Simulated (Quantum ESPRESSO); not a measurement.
## TeAs under changes of volume

One of the cells (26.136 Å³/atom); the others are scaled copies at fixed shape and fractional positions:

```
Te As
1.0
     0.00000    2.96767    2.96767
     2.96767    0.00000    2.96767
     2.96767    2.96767    0.00000
Te As
1 1
Direct
  0.50000 0.50000 0.50000
  0.00000 0.00000 0.00000
```

The cell comes from a database or a generator and needn't be the stable form of this composition.

| Property | Result |
| --- | --- |
| Program | Quantum ESPRESSO 7.5 |
| Functional | PBEsol |
| Potentials or basis | GBRV 1.5 PBEsol |
| Cutoff | 612 eV |
| Density cutoff | 4898 eV |
| k mesh | 8 × 8 × 8 |
| Occupations | fermi-dirac, width 0.05 eV |
| Spin | no spin polarisation |

```tsv
volume (Å³/atom)	energy over the lowest point (meV/atom)	pressure (GPa)
24.568	2.36	1.5
25.091	0.00	-0.1
25.614	2.56	-1.5
26.136	9.52	-2.8
26.659	20.41	-3.9
27.182	34.82	-4.9
27.705	?	?
```

Question: What does the run at 27.705 Å³/atom give?

Answer: Energy over the lowest point 52.37 meV/atom; pressure -5.8 GPa.

Worked out: A Birch-Murnaghan fit of order 3 (a polynomial in V^(-2/3)) to the other rows has its minimum at 25.07 Å³/atom with B0 = V·E''(V) = 73 GPa and B' = 4.4. It gives 52.37 meV/atom at 27.705 Å³/atom, against the run's 52.37, and -dE/dV = -5.8 GPa, against -5.8.

Energies are extrapolated to zero smearing.

Cost: 7 timed runs behind this (PBEsol single point; inputs of 2 atoms) needed 12 to 15 s of wall time each (median 13 s), on 2 MPI ranks of AMD EPYC 7R43 (Zen 3). Launch command: `OMP_NUM_THREADS=1 mpirun -n 2 pw.x -nk 2 -in pw.in > pw.out`. The hosts were shared with other jobs.
